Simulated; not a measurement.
# TiNi: densities and their differences, part 4 of 4

For TiNi at its listed geometry, this session asks how the density differs from that of free atoms, which states sit where, how the functional moves the density, how the density follows a moved atom, how expansion changes the bonding charge and where a hole goes.

DFT PBE, scalar-relativistic, plane waves, PAW.

**8. Removing 0.1 electron a cell**

A uniform background keeps the cell neutral, and the atoms stay fixed.

The input, input.yaml:

```yaml
crystal:
  lattice:
    - [2.8837, 0.0, 0.0]
    - [0.0, 4.1062, 0.0]
    - [-0.6445746915, 0.0, 4.6226773873]
  atoms:
    - { symbol: Ti, position: [0.4113, 0.75, 0.7184] }
    - { symbol: Ti, position: [0.5887, 0.25, 0.2816] }
    - { symbol: Ni, position: [0.9613, 0.25, 0.8252] }
    - { symbol: Ni, position: [0.0387, 0.75, 0.1748] }
magnetization:
  spin_polarized: true
total_charge: 0.1
basis:
  ecutwfc: 420
  fft_grid_basis: typed
kpoints:
  mp_grid: { grid: [12, 8, 8] }
hamiltonian:
  xc: pbe
  pseudopotentials: { kind: paw }
scf:
  occupations: { method: gaussian, width: 0.05 }
output:
  forces: true
  stress: true
  eigenvalues: true
  bader: true
  write_density: true
  volumetric_format: npy
  populations: true
```

Command:

```console
> dft run input.yaml --threads 2 --pin off --max-ram 4096MiB --backend cpu --events-out ev --progress --plain --runs-dir out
```

Log:

```text
Warning: RAYON_NUM_THREADS=2 ignored (pool sized by the plan → 2); use --threads N
band count auto-derived: 38 (N_el = 59.9; filled up to band 30; 36 by the electrons, moments and atoms)
Engine: dft, aarch64-unknown-linux-gnu
Pseudopotentials: kind: paw
Pseudopotential: Ti, paw, valence charge 12, recommended cutoff 420 eV (normal), Ti.paw
Pseudopotential: Ni, paw, valence charge 18, recommended cutoff 420 eV (normal), Ni.paw
Functional definition: PBE
  parameter kappa = 0.804
  parameter beta = 0.06672455060314922
  exchange = pbe_x(kappa = kappa, mu = beta*pi^2/3)
  correlation = pbe_c(beta = beta)
Crystal: 4 atoms, lattice volume = 54.737 Å³
Basis set: ecut = 420 eV, 1059 PW (Γ), exchange–correlation on 40×60×64 points (8 copies of the dense FFT grid, shifted against one another)
Bands: 38, of which v1, the nominal top of the filled ones, is band 30 counted from 1 (29 counted from 0)
Symmetry: 4 space group operations
Space group: P21/m (ITA 11), of the structure as read, at distance tolerance 3.8e-5 Å
k-points: 250 of 768
Non-local potential: Ti, projectors of the file, l = 0: 3, l = 1: 2, l = 2: 3, l = 3: 1
Non-local potential: Ni, projectors of the file, l = 0: 3, l = 1: 2, l = 2: 3, l = 3: 1
PAW form: soft (Blöchl's): semilocal exchange-correlation on the pseudo side does not see the compensation charge
PAW one-centre angular grid: Ti, 590 points (default); XC on 64 Gauss nodes
PAW one-centre angular grid: Ni, 590 points (default); XC on 64 Gauss nodes
Initial density: superposition of atomic densities (chi_scale 0.1, normalization cell, long waves kept (reshape's long-wave potential 0.00 eV rms))
Initial wavefunctions: pseudopotential atomic-orbital guess
Functional: x = pbe(κ = 0.804, μ = 0.2195149727645171), c = pbe(β = 0.06672455060314922)
SCF iter   1: F=—  HF=-16682.448072 eV  |F-HF|=—  |Δ(HF+E_count)|=         —  Δρ=3.04e-2 (↑3.04e-2 ↓3.04e-2)  dr2=2.95e0  dr2_m=0.00e0  M=0.000 μB ∫|m|=0.000 μB  β_m=0.30  ethr=3.10e-3  ⟨swp⟩=3.9  Hψ=29338  notcnv=0
preconditioner: auto → Kerker (q_TF=auto, 2.770 Å⁻¹)  [metal: Δε(μ)=0.015 eV  Ē_g=4.560 eV  σ=0.050 eV  W_gap=0.17  n_scr=20 (ndim 8)  ℏωp=26.5 eV  f_vac=0.000  D(μ)=2.92/eV (n_scr^D=26)]
spin=Collinear: Kerker preconditioning applied to the charge; magnetization (m = ρ↑ − ρ↓) channel mixes plain (no charge-response kernel on spin).
SCF iter   2: F=—  HF=-16677.012283 eV  |F-HF|=—  |Δ(HF+E_count)|=    5.44e0  Δρ=1.74e-1 (↑1.10e-1 ↓1.74e-1)  dr2=6.16e0  dr2_m=9.03e0  M=6.384 μB ∫|m|=6.384 μB  ethr=3.10e-3  ⟨swp⟩=2.0  Hψ=12879  notcnv=0  defer=595
Mixer restart at iter 2: flushing history
SCF iter   3: F=—  HF=-16680.939373 eV  |F-HF|=—  |Δ(HF+E_count)|=         —  Δρ=9.62e-2 (↑9.62e-2 ↓6.19e-2)  dr2=8.44e-1  dr2_m=2.97e0  M=2.504 μB ∫|m|=2.508 μB  β_m=0.30  ethr=3.10e-3  ⟨swp⟩=3.2  Hψ=28986  notcnv=0  defer=602
SCF iter   4: F=—  HF=-16681.300028 eV  |F-HF|=—  |Δ(HF+E_count)|=   3.61e-1  Δρ=9.18e-2 (↑5.87e-2 ↓9.18e-2)  dr2=1.72e0  dr2_m=2.60e0  M=1.893 μB ∫|m|=1.896 μB  β_m=0.65  ethr=1.41e-3  ⟨swp⟩=2.1  Hψ=31210  notcnv=0  defer=1180
SCF iter   5: F=—  HF=-16681.967190 eV  |F-HF|=—  |Δ(HF+E_count)|=   6.67e-1  Δρ=7.73e-2 (↑7.73e-2 ↓4.22e-2)  dr2=4.69e0  dr2_m=5.19e-1  M=1.498 μB ∫|m|=1.510 μB  β_m=0.69  ethr=1.41e-3  ⟨swp⟩=3.4  Hψ=34930  notcnv=0  defer=1151
SCF iter   6: F=—  HF=-16681.953471 eV  |F-HF|=—  |Δ(HF+E_count)|=   1.37e-2  Δρ=7.96e-3 (↑7.96e-3 ↓4.56e-3)  dr2=1.82e-2  dr2_m=1.29e-2  M=0.111 μB ∫|m|=0.176 μB  β_m=0.77  ethr=1.41e-3  ⟨swp⟩=2.2  Hψ=30869  notcnv=0  defer=1072
SCF iter   7: F=—  HF=-16681.964200 eV  |F-HF|=—  |Δ(HF+E_count)|=   1.07e-2  Δρ=3.37e-3 (↑3.37e-3 ↓3.06e-3)  dr2=6.71e-3  dr2_m=3.10e-3  M=0.063 μB ∫|m|=0.098 μB  β_m=0.89  ethr=3.04e-5  ⟨swp⟩=2.1  Hψ=34020  notcnv=0  defer=1099
SCF iter   8: F=—  HF=-16681.969086 eV  |F-HF|=—  |Δ(HF+E_count)|=   4.89e-3  Δρ=3.35e-3 (↑3.35e-3 ↓2.64e-3)  dr2=1.31e-2  dr2_m=3.58e-4  M=0.029 μB ∫|m|=0.033 μB  β_m=0.88  ethr=1.12e-5  ⟨swp⟩=2.3  Hψ=32144  notcnv=0  defer=1099
Mixer restart at iter 8: flushing history
SCF iter   9: F=—  HF=-16681.968629 eV  |F-HF|=—  |Δ(HF+E_count)|=         —  Δρ=1.34e-3 (↑1.34e-3 ↓1.34e-3)  dr2=2.91e-3  dr2_m=0.00e0  M=0.000 μB ∫|m|=0.000 μB  β_m=0.88  ethr=1.12e-5  ⟨swp⟩=3.4  Hψ=17206  notcnv=0  defer=423
SCF iter  10: F=—  HF=-16681.974723 eV  |F-HF|=—  |Δ(HF+E_count)|=   6.09e-3  Δρ=7.14e-3 (↑7.14e-3 ↓7.14e-3)  dr2=8.92e-2  dr2_m=0.00e0  M=0.000 μB ∫|m|=0.000 μB  β_m=0.51  ethr=4.86e-6  ⟨swp⟩=2.0  Hψ=20469  notcnv=0  defer=525  recentre
SCF iter  11: F=—  HF=-16681.968404 eV  |F-HF|=—  |Δ(HF+E_count)|=   6.32e-3  Δρ=3.87e-4 (↑3.87e-4 ↓3.87e-4)  dr2=2.39e-4  dr2_m=0.00e0  M=0.000 μB ∫|m|=0.000 μB  β_m=0.68  ethr=4.86e-6  ⟨swp⟩=2.0  Hψ=17951  notcnv=0  defer=525
SCF iter  12: F=—  HF=-16681.968384 eV  |F-HF|=—  |Δ(HF+E_count)|=   1.96e-5  Δρ=7.57e-5 (↑7.57e-5 ↓7.57e-5)  dr2=6.91e-6  dr2_m=0.00e0  M=0.000 μB ∫|m|=0.000 μB  β_m=0.72  ethr=4.00e-7  ⟨swp⟩=1.3  Hψ=9104  notcnv=0  defer=525
SCF iter  13: F=—  HF=-16681.968381 eV  |F-HF|=—  |Δ(HF+E_count)|=   3.13e-6  Δρ=3.92e-5 (↑3.92e-5 ↓3.92e-5)  dr2=2.47e-6  dr2_m=0.00e0  M=0.000 μB ∫|m|=0.000 μB  β_m=0.80  ethr=1.15e-8  ⟨swp⟩=2.0  Hψ=12307  notcnv=0  defer=525
SCF iter  14: F=—  HF=-16681.968381 eV  |F-HF|=—  |Δ(HF+E_count)|=   7.58e-8  Δρ=2.83e-5 (↑2.83e-5 ↓2.83e-5)  dr2=1.33e-6  dr2_m=0.00e0  M=0.000 μB ∫|m|=0.000 μB  β_m=0.90  ethr=4.13e-9  ⟨swp⟩=1.0  Hψ=8975  notcnv=0  defer=525
iter 15 met the thresholds in force, and the SCF goes on: an eigenvalue changes by 0.99 meV, over its tolerance of 0.50 meV (output.eigenvalues, Limitations)
SCF iter  15: F=-16681.968381 eV  HF=-16681.968381 eV  |F-HF|=5.54e-8  |Δ(HF+E_count)|=   8.83e-8  Δρ=5.97e-6 (↑5.97e-6 ↓5.97e-6)  dr2=6.99e-8  dr2_m=0.00e0  M=0.000 μB ∫|m|=0.000 μB  β_m=0.95  ethr=1.67e-10  ⟨swp⟩=6.2  Hψ=38632  notcnv=0
SCF iter  16: F=-16681.968381 eV  HF=-16681.968381 eV  |F-HF|=3.85e-9  |Δ(HF+E_count)|=   2.75e-9  Δρ=1.54e-6 (↑1.54e-6 ↓1.54e-6)  dr2=4.37e-9  dr2_m=0.00e0  M=0.000 μB ∫|m|=0.000 μB  ethr=1.17e-10  ⟨swp⟩=2.0  Hψ=23871  notcnv=0
SCF 1 converged in 16 iterations: F = -16681.968381 eV  dr2 = 4.37e-9
SCF converged after 16 iterations
an eigenvalue changed by more than its tolerance at an iteration that met the thresholds in force, so the SCF went on 1 time: the last check found none over its tolerance
Magnetization: 0.0000 μB (29.9500 up, 29.9500 down)
Absolute magnetization: 0.0000 μB (∫|ρ↑−ρ↓|)
Spin contamination: 0.0000 ħ² per cell (⟨S²⟩ above its minimum at these occupations)
Per-site moments (μB) at R_I (Å): [(0.0, 1.037371308434518), (0.0, 1.037371308434518), (0.0, 1.037371308434518), (0.0, 1.037371308434518)]
Free energy (F): -16681.968381 eV
Harris-Foulkes:  -16681.968381 eV  (|F-HF|=3.85e-9)
Internal energy: -16681.964062 eV  (E = F + TS)
E sigma→0 (E₀):  -16681.966221 eV
Entropy (-TS):   -0.004319 eV (-1.080 meV/atom)
Fermi energy:    15.847156 eV
--- Per-component energies (eV) ---
  E_band       = -927.249609
  E_kinetic    = 1109.747490
  E_local      = -9482.302747  (includes V_loc(G=0)·N_el)
  E_nonlocal   = 1277.951043
  E_hartree    = 4007.449459
  E_xc         = -365.765543
  E_vxc        = -464.225868  (∫ρ·V_xc dr)
  E_paw        = -5349.229943  (= ΣΔE_a)
  E_vpaw       = -1383.313243  (= ΣTr[D̂ρ^β])
  E_aug_tail   = 0.001245  (compensation charges beyond the density's cutoff)
  E_ewald      = -7879.815065
  E_smearing   = -0.004319  (= −TS)
  E_closure    = 0.000000  (closes the sum)
  E_deformation_potential = 2.525835  (in the stress; not in F)
  Σ components = -16681.968381   (vs F -16681.968381, Δ=0.00e0)
--- Forces (eV/Å), atoms counted from 1 ---
  atom   1  Ti     0.07240394     0.00000000    -0.08409848
  atom   2  Ti    -0.07240394     0.00000000     0.08409848
  atom   3  Ni    -0.07069671     0.00000000     0.03933965
  atom   4  Ni     0.07069671     0.00000000    -0.03933965
  max |Σ_I F_I| component: 1.39e-17 eV/Å
--- Stress (GPa, compression-positive) ---
        3.557535       0.000000      -0.763233
        0.000000       1.446239       0.000000
       -0.763233       0.000000       2.605082
  P = ⅓ Tr σ = 2.5363 GPa (25.363 kbar)
--- Band table (eV; the first three rows and the last of 500) ---
  k-point 0 ↑: bands = ["-87.6583", "-87.6525", "-48.1120", "-48.0722", "-48.0430", "-48.0213", "-47.9880", "-47.9827", "-41.2077", "-41.1667", "-17.5326", "-17.5014", "-17.3744", "-17.3230", "-17.2671", "-17.2641", "8.2620", "11.7792", "12.1223", "12.2272", "12.3448", "13.4100", "13.7202", "13.7606", "13.9852", "14.2418", "14.3530", "14.4944", "15.4802", "16.0637", "16.1836", "16.2683", "17.1091", "17.9798", "17.9980", "18.2236", "18.3168", "18.5881"]
  k-point 1 ↑: bands = ["-87.6583", "-87.6525", "-48.1119", "-48.0722", "-48.0429", "-48.0214", "-47.9880", "-47.9827", "-41.2065", "-41.1677", "-17.5288", "-17.4963", "-17.3784", "-17.3299", "-17.2690", "-17.2623", "8.3857", "11.7806", "12.0816", "12.2806", "12.3434", "13.4077", "13.6487", "13.7870", "13.9861", "14.2000", "14.2792", "14.4427", "15.4003", "16.0495", "16.1929", "16.2513", "16.8677", "17.9588", "18.0455", "18.2991", "18.3417", "18.4178"]
  k-point 2 ↑: bands = ["-87.6583", "-87.6526", "-48.1119", "-48.0723", "-48.0428", "-48.0218", "-47.9881", "-47.9827", "-41.2033", "-41.1702", "-17.5185", "-17.4816", "-17.3890", "-17.3489", "-17.2709", "-17.2607", "8.7441", "11.5360", "12.1384", "12.3546", "12.4314", "13.4018", "13.4521", "13.8039", "13.9875", "14.0708", "14.1553", "14.3349", "15.2779", "16.0353", "16.1833", "16.2172", "16.5830", "17.8104", "17.9592", "18.1404", "18.3299", "18.4503"]
  k-point 249 ↓: bands = ["-87.6541", "-87.6541", "-48.0954", "-48.0954", "-48.0266", "-48.0266", "-48.0052", "-48.0052", "-41.1419", "-41.1419", "-17.6520", "-17.6520", "-17.4786", "-17.4786", "-17.3019", "-17.3019", "11.7262", "11.7262", "12.1784", "12.1784", "13.1696", "13.1696", "13.3090", "13.3090", "14.4170", "14.4170", "15.2302", "15.2302", "16.0407", "16.0407", "16.3343", "16.3343", "16.6598", "16.6598", "18.1612", "18.1612", "18.8933", "18.8933"]
--- Löwdin populations: 4 sites ---
  site symbol       q [e]    m [muB]
     0     Ti     11.8251     0.0000
     1     Ti     11.8251     0.0000
     2     Ni     17.7739     0.0000
     3     Ni     17.7739     0.0000
  spilling = 0.011719 (of n_electrons = 59.900000)
--- Bader charges: 4 sites ---
  site symbol  charge [e]  shift [e]    m [muB]
     0     Ti      1.2303     0.0042     0.0000
     1     Ti      1.2303     0.0042     0.0000
     2     Ni     -1.1802     0.0042     0.0000
     3     Ni     -1.1803     0.0042     0.0000
  estimated error of the sums over rays = 7.2e-4 e
```

It took 1.9 min on 2 threads of Arm Neoverse N1, shared host; peak memory 0.94 GiB.

Change of density for each electron removed.

Density after less before, for each carrier, in a lattice plane of the grid's cell (edges 2.88 and 4.67 Å, at 0.250 of the third edge), which holds Ti and Ni.

Values in 10⁻³ per Å³, 12 rows by 8 columns:
```
 -26.55   -9.81  -22.10  -13.54  -12.72  -17.57  -22.37   -0.76
-100.34  -89.97  -26.11  -12.18  -12.35  -22.69  -58.27  -91.78
 -20.14  -17.51  -17.80  -12.21  -12.73  -20.06  -28.31  -13.51
 -13.69  -14.48  -15.45  -13.80  -14.19  -16.27  -15.23  -12.56
 -16.06  -16.50  -15.70  -15.04  -15.78  -17.28  -17.72  -16.53
 -15.53  -15.82  -15.47  -15.59  -18.14  -20.45  -17.24  -15.10
 -14.62  -15.41  -14.90  -16.97  -31.37  -30.67  -15.02  -14.24
 -15.54  -15.81  -15.75  -23.02  -46.03  -55.73  -39.42  -21.37
 -16.30  -16.88  -18.10  -31.76  -52.22  -60.17  -33.24  -18.45
 -16.76  -17.03  -16.37  -16.91  -27.41  -39.23  -20.75  -15.89
 -15.67  -15.98  -14.87  -12.73  -15.67  -21.32  -18.43  -16.23
 -12.18  -13.71  -15.79  -13.50  -13.03  -16.11  -17.26  -13.95
```
Columns run along the first of these edges and rows up along the second, over one cell in 8 and 12 even steps from the bottom left corner. Atoms in the plane (fractional): Ti at (0.59, 0.28), Ni at (0.96, 0.83).

**On which atoms does the carrier sit?**

- In space (atomic cells sized by Bader volumes, not orbital character) the change of density that the hole brings, screening included, divides as Ni about 55 % and Ti about 45 %; this need not match the band edge's orbital character.
- Outside the cores it is densest at the edge of the Ni core regions.
- There is almost no counter-flow of charge.

**9. Summary of results**

The summary covers parts 1 to 4.

| quantity | value |
| --- | --- |
| gap on the mesh | none (metal) |
| pressure | 0.8 GPa |
| Bader charges | Ti +1.21, Ni -1.21 e |
| the states at the Fermi level | Ti 3d (65 %) and Ni 3d (25 %) |
| with LDA | gap none (metal), -11.3 GPa, 1.8 min against 2.1 min |
| stiffness against the shift of Ti1 | 6.3 eV/Å² |
| at 112 % volume | -13.7 GPa, gap none (metal), Bader Ti +1.20, Ni -1.20 e |

In words: Ni–Ti goes from 2.51 to 2.61 Å with the volume, and the deformation density at its midpoint stays at +0.03 e/Å³. In space (atomic cells sized by Bader volumes, not orbital character) the change of density that the hole brings, screening included, divides as Ni about 55 % and Ti about 45 %; this need not match the band edge's orbital character.

In a charged cell the pressure and stress hold a term of the neutralising background, so they aren't those of the solid.
